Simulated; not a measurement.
# MgS: response to strain

Aim: deform MgS (equal xx and yy strain of -1 %) and compute stress, forces and field gradients with LAPW, PAW and all-electron datasets made for the crystal.

Program: an electronic-structure code. Level of theory: DFT LDA, scalar-relativistic. These are calculated values, not measurements.

**1. The starting structure**

The structure is cubic, space group Fm-3m (No. 225). Conventional cell: a = 5.203 Å, b = 5.203 Å, c = 5.203 Å, α = 90.00°, β = 90.00°, γ = 90.00°. Around Mg (site symmetry m-3m) lie 6 S at 2.60 Å. Around S (site symmetry m-3m) lie 6 Mg at 2.60 Å.

As a file:

```cif
data_structure
_symmetry_space_group_name_H-M 'Fm-3m'
_symmetry_Int_Tables_number 225
_cell_length_a 5.2033
_cell_length_b 5.2033
_cell_length_c 5.2033
_cell_angle_alpha 90.000
_cell_angle_beta 90.000
_cell_angle_gamma 90.000
_cell_volume 140.88
loop_
_atom_site_label
_atom_site_type_symbol
_atom_site_symmetry_multiplicity
_atom_site_Wyckoff_symbol
_atom_site_fract_x
_atom_site_fract_y
_atom_site_fract_z
_atom_site_occupancy
Mg1 Mg 4 a 0.00000 0.00000 0.00000 1
S1 S 4 b 0.50000 0.00000 0.00000 1
```

The file gives the conventional cell by its symmetry; the runs use the cell typed in the input.

Atoms are numbered in the order of the input: Mg1, S2.

**2. The deformed structure**

Space group Fm-3m before, I4/mmm after.

**3. Full-potential LAPW**

Contents of input.yaml:

```yaml
crystal:
  lattice:
    - [0.0, 2.5756335, 2.60165]
    - [2.5756335, 0.0, 2.60165]
    - [2.5756335, 2.5756335, 0.0]
  atoms:
    - { symbol: Mg, position: [0.0, 0.0, 0.0] }
    - { symbol: S, position: [0.5, 0.5, 0.5] }
kpoints:
  mp_grid: { grid: [8, 8, 8] }
  band_path:
    path:
      - [0.0, 0.0, 0.0]
      - [0.0, 0.5, 0.5]
      - [0.25, 0.75, 0.5]
      - [0.0, 0.5, 0.0]
      - [0.0, 0.0, 0.0]
      - [0.5, 0.5, 0.0]
      - [0.3725125, 0.6274875, 0.0]
      - [-0.3725125, 0.3725125, 0.0]
      - [0.0, 0.0, 0.0]
    npoints: 5
scf:
  occupations: { method: fermi_dirac, width: 0.01 }
hamiltonian:
  xc: lda
  pseudopotentials: { kind: all_electron, lapw: { basis_error: 0.00025 } }
output:
  forces: true
  stress: true
  eigenvalues: true
```

Launch:

```sh
$ dft run input.yaml --threads 1 --pin off --max-ram 3072MiB --backend cpu --events-out ev --progress --plain --runs-dir out
```

What it wrote, shortened:

```text
LAPW: plane waves up to 7.635 Å⁻¹, error target 2.5e-4 eV per atom; small_component_spin mean_spin; Mg in spheres of 1.315 Å, 10 of its electrons in bands, Dirac shells []; S in spheres of 1.260 Å, 14 of its electrons in bands, Dirac shells []
[...]
Pseudopotentials: kind: all_electron
Pseudopotential: Mg, LAPW, valence charge 10, Koelling and Harmon's equation, gaussian nucleus
Pseudopotential: S, LAPW, valence charge 14, Koelling and Harmon's equation, gaussian nucleus
Functional definition: SPW92
[...]
Crystal: 2 atoms, lattice volume = 34.518 Å³
Basis set: ecut = 222.08503586544433 eV, 259 PW (Γ), exchange–correlation at level 2
Bands: 16, of which v1, the nominal top of the filled ones, is band 12 counted from 1 (11 counted from 0)
Symmetry: 16 space group operations
Space group: I4/mmm (ITA 139), of the structure as read, at distance tolerance 3.3e-5 Å
k-points: 59 of 512
[...]
SCF iter   1: F=—  HF=-16262.927853 eV  |F-HF|=—  |Δ(HF+E_count)|=         —  Δρ=4.02e-2  dr2=9.58e-1  ethr=3.99e-3  ⟨swp⟩=2.0  Hψ=6627  notcnv=0
[...]
the basis was enlarged: its passes take 66.9 KiB over the memory plan, 1 of 1 planned eigensolver slots
[...]
SCF iter   6: F=-16262.506803 eV  HF=-16262.506803 eV  |F-HF|=3.82e-8  |Δ(HF+E_count)|=   4.48e-8  Δρ=4.93e-6  dr2=5.67e-9  ethr=1.11e-9  ⟨swp⟩=2.1  Hψ=2604  notcnv=0
[...]
NSCF: frozen V_eff on 41 k-points
SCF converged after 6 iterations
Free energy (F): -16262.506803 eV
[...]
E sigma→0 (E₀):  -16262.506803 eV
Fermi energy:    8.053374 eV
[...]
--- Forces (eV/Å), atoms counted from 1 ---
  atom   1  Mg     0.00000000     0.00000000     0.00000000
  atom   2  S      0.00000000     0.00000000    -0.00000000
[...]
--- Stress (GPa, compression-positive) ---
       -1.424938       0.000000       0.000000
        0.000000      -1.424938       0.000000
        0.000000       0.000000      -2.482000
  P = ⅓ Tr σ = -1.7773 GPa (-17.773 kbar)
--- Band table (eV; the first three rows and the last of 59) ---
  k-point 0: bands = ["-196.0554", "-141.7403", "-141.7402", "-141.7402", "-67.2133", "-34.6320", "-34.6299", "-34.6299", "-6.0184", "6.7342", "6.7342", "6.7782", "10.3902", "14.4660", "14.5709", "14.5709"]
[...]
```

It took 8.8 s on 1 thread of Arm Neoverse V2, shared host; peak memory 0.29 GiB.

In short: pressure -1.78 GPa; gap 2.56 eV, indirect from Γ to X.

**4. PAW with frozen cores**

Contents of input.yaml:

```yaml
crystal:
  lattice:
    - [0.0, 2.5756335, 2.60165]
    - [2.5756335, 0.0, 2.60165]
    - [2.5756335, 2.5756335, 0.0]
  atoms:
    - { symbol: Mg, position: [0.0, 0.0, 0.0] }
    - { symbol: S, position: [0.5, 0.5, 0.5] }
kpoints:
  mp_grid: { grid: [8, 8, 8] }
scf:
  occupations: { method: fermi_dirac, width: 0.01 }
hamiltonian:
  xc: lda
  pseudopotentials: { kind: paw }
output:
  forces: true
  stress: true
  eigenvalues: true
  efg: { contact_densities: true }
```

Launch:

```sh
$ dft run input.yaml --threads 1 --pin off --max-ram 3072MiB --backend cpu --events-out ev --progress --plain --runs-dir out
```

What it wrote, shortened:

```text
[...]
Pseudopotentials: kind: paw
Pseudopotential: Mg, paw, valence charge 10, recommended cutoff 420 eV (normal)
Pseudopotential: S, paw, valence charge 6, recommended cutoff 420 eV (normal)
[... 1 set-up line as earlier in the session ...]
[...]
Crystal: 2 atoms, lattice volume = 34.518 Å³
Basis set: ecut = 420 eV, 661 PW (Γ)
Bands: 12, of which v1, the nominal top of the filled ones, is band 8 counted from 1 (7 counted from 0)
[... 2 set-up lines as earlier in the session ...]
k-points: 59 of 512
[...]
SCF iter   1: F=—  HF=-2774.179732 eV  |F-HF|=—  |Δ(HF+E_count)|=         —  Δρ=6.85e-3  dr2=9.27e-3  ethr=1.77e-3  ⟨swp⟩=7.1  Hψ=4501  notcnv=0
[...]
SCF iter   6: F=-2774.173266 eV  HF=-2774.173266 eV  |F-HF|=2.62e-8  |Δ(HF+E_count)|=   1.46e-7  Δρ=7.74e-6  dr2=3.16e-8  ethr=6.25e-10  ⟨swp⟩=3.0  Hψ=2395  notcnv=0
[...]
Fermi energy:    7.725325 eV
[...]
--- Forces (eV/Å), atoms counted from 1 ---
  atom   1  Mg    -0.00000000     0.00000000     0.00000000
  atom   2  S      0.00000000     0.00000000     0.00000000
[...]
--- Stress (GPa, compression-positive) ---
       -1.452086       0.000000       0.000000
        0.000000      -1.452086      -0.000000
        0.000000       0.000000      -2.506497
  P = ⅓ Tr σ = -1.8036 GPa (-18.036 kbar)
--- PAW observables at the nuclei: V_zz in 10²¹ V/m², potentials from the cell's mean, atoms counted from 1 ---
  atom   1  Mg V_zz =    +0.159607   η = 0.0000   by run symmetry: allowed
            electrostatic potential = -1100.523805 V   contact ρ = 7713.841509 e/Å³
  atom   2  S  V_zz =    +0.076456   η = 0.0000   by run symmetry: allowed
            electrostatic potential = -1633.856739 V   contact ρ = 19600.486138 e/Å³
--- Band table (eV; the first three rows and the last of 59) ---
  k-point 0: bands = ["-67.5501", "-34.9772", "-34.9749", "-34.9749", "-6.3471", "6.4072", "6.4072", "6.4512", "10.0617", "14.1365", "14.2412", "14.2412"]
[...]
```

It took 2.1 s on 1 thread of Arm Neoverse V2, shared host; peak memory 0.3 GiB.

This run gives: pressure -1.80 GPa; gap on the k mesh 2.55 eV; Vzz Mg1 0.16 (η = 0.00), S2 0.08 (η = 0.00) (10²¹ V/m²).

**5. Datasets made for this crystal**

input.yaml: that of step 4 with these lines changed.

```diff
@@ -14,3 +14,3 @@
   xc: lda
-  pseudopotentials: { kind: paw }
+  pseudopotentials: { kind: all_electron, datasets: crystal }
 output:
```

Launch:

```sh
$ dft run input.yaml --threads 1 --pin off --max-ram 3072MiB --backend cpu --events-out ev --progress --plain --runs-dir out
```

What it wrote, shortened:

```text
[...]
[... 1 set-up line as earlier in the session ...]
Pseudopotential: Mg, paw, valence charge 10, recommended cutoff 200 eV (normal), Koelling and Harmon's equation, gaussian nucleus
Pseudopotential: S, paw, valence charge 6, recommended cutoff 200 eV (normal), Koelling and Harmon's equation, gaussian nucleus
[... 1 set-up line as earlier in the session ...]
[...]
Crystal: 2 atoms, lattice volume = 34.518 Å³
Basis set: ecut = 200 eV, 231 PW (Γ)
Bands: 8, of which v1, the nominal top of the filled ones, is band 4 counted from 1 (3 counted from 0)
[... 2 set-up lines as earlier in the session ...]
k-points: 59 of 512
[...]
SCF iter   1: F=—  HF=-16262.884652 eV  |F-HF|=—  |Δ(HF+E_count)|=         —  Δρ=4.18e-2  dr2=1.14e0  ethr=1.48e-2  ⟨swp⟩=2.2  Hψ=2870  notcnv=0
[...]
--- Forces (eV/Å), atoms counted from 1 ---
  atom   1  Mg     0.00000000    -0.00000000    -0.00000000
  atom   2  S      0.00000000     0.00000000     0.00000000
[...]
--- Stress (GPa, compression-positive) ---
       -1.424044       0.000000       0.000000
        0.000000      -1.424044       0.000000
        0.000000       0.000000      -2.481491
  P = ⅓ Tr σ = -1.7765 GPa (-17.765 kbar)
  It holds what live shells' own plane waves past their cutoff add
--- PAW observables at the nuclei: V_zz in 10²¹ V/m², potentials from the cell's mean, atoms counted from 1 ---
  atom   1  Mg V_zz =    +0.171048   η = 0.0000   by run symmetry: allowed
            electrostatic potential = -1098.597973 V   contact ρ = 7718.122668 e/Å³
  atom   2  S  V_zz =    +0.075013   η = 0.0000   by run symmetry: allowed
            electrostatic potential = -1630.495650 V   contact ρ = 19618.255464 e/Å³
--- Band table (eV; the first three rows and the last of 59) ---
  k-point 0: bands = ["-6.0184", "6.7342", "6.7342", "6.7782", "10.3903", "14.4660"]
[...]
```

Wall time 3.7 s (1 thread of Arm Neoverse V2, shared host); peak memory 0.38 GiB.

Read from it: pressure -1.78 GPa; gap on the k mesh 2.56 eV; Vzz Mg1 0.17 (η = 0.00), S2 0.08 (η = 0.00) (10²¹ V/m²).

**6. Side by side**

Stress (GPa, compression positive):

```csv
method,xx,yy,zz,yz,xz,xy
LAPW,-1.42,-1.42,-2.48,0.00,0.00,0.00
PAW,-1.45,-1.45,-2.51,0.00,0.00,0.00
crystal datasets,-1.42,-1.42,-2.48,0.00,0.00,0.00
```

```
          method  pressure (GPa)  gap on the k mesh (eV)  Vzz Mg1 (10²¹ V/m²)  Vzz S2 (10²¹ V/m²)  SCF cycles, all passes
            LAPW           -1.78                    2.56                    –                   –                       6
             PAW           -1.80                    2.55                 0.16                0.08                       6
crystal datasets           -1.78                    2.56                 0.17                0.08                       7
```

**7. Outcome**

| quantity | value |
| --- | --- |
| pressure | LAPW -1.78, PAW -1.80, crystal datasets -1.78 GPa |
| largest shear or deviatoric stress (LAPW) | 0.70 GPa |

The largest part of the stress beyond the pressure is 0.70 GPa in size, in the zz component; the atoms are carried along and not relaxed. No run of the undeformed cell stands beside it, so the pressure holds what the given cell had before the change. PAW: stress within 0.03 GPa of LAPW. Crystal datasets: stress within 0.01 GPa of LAPW.
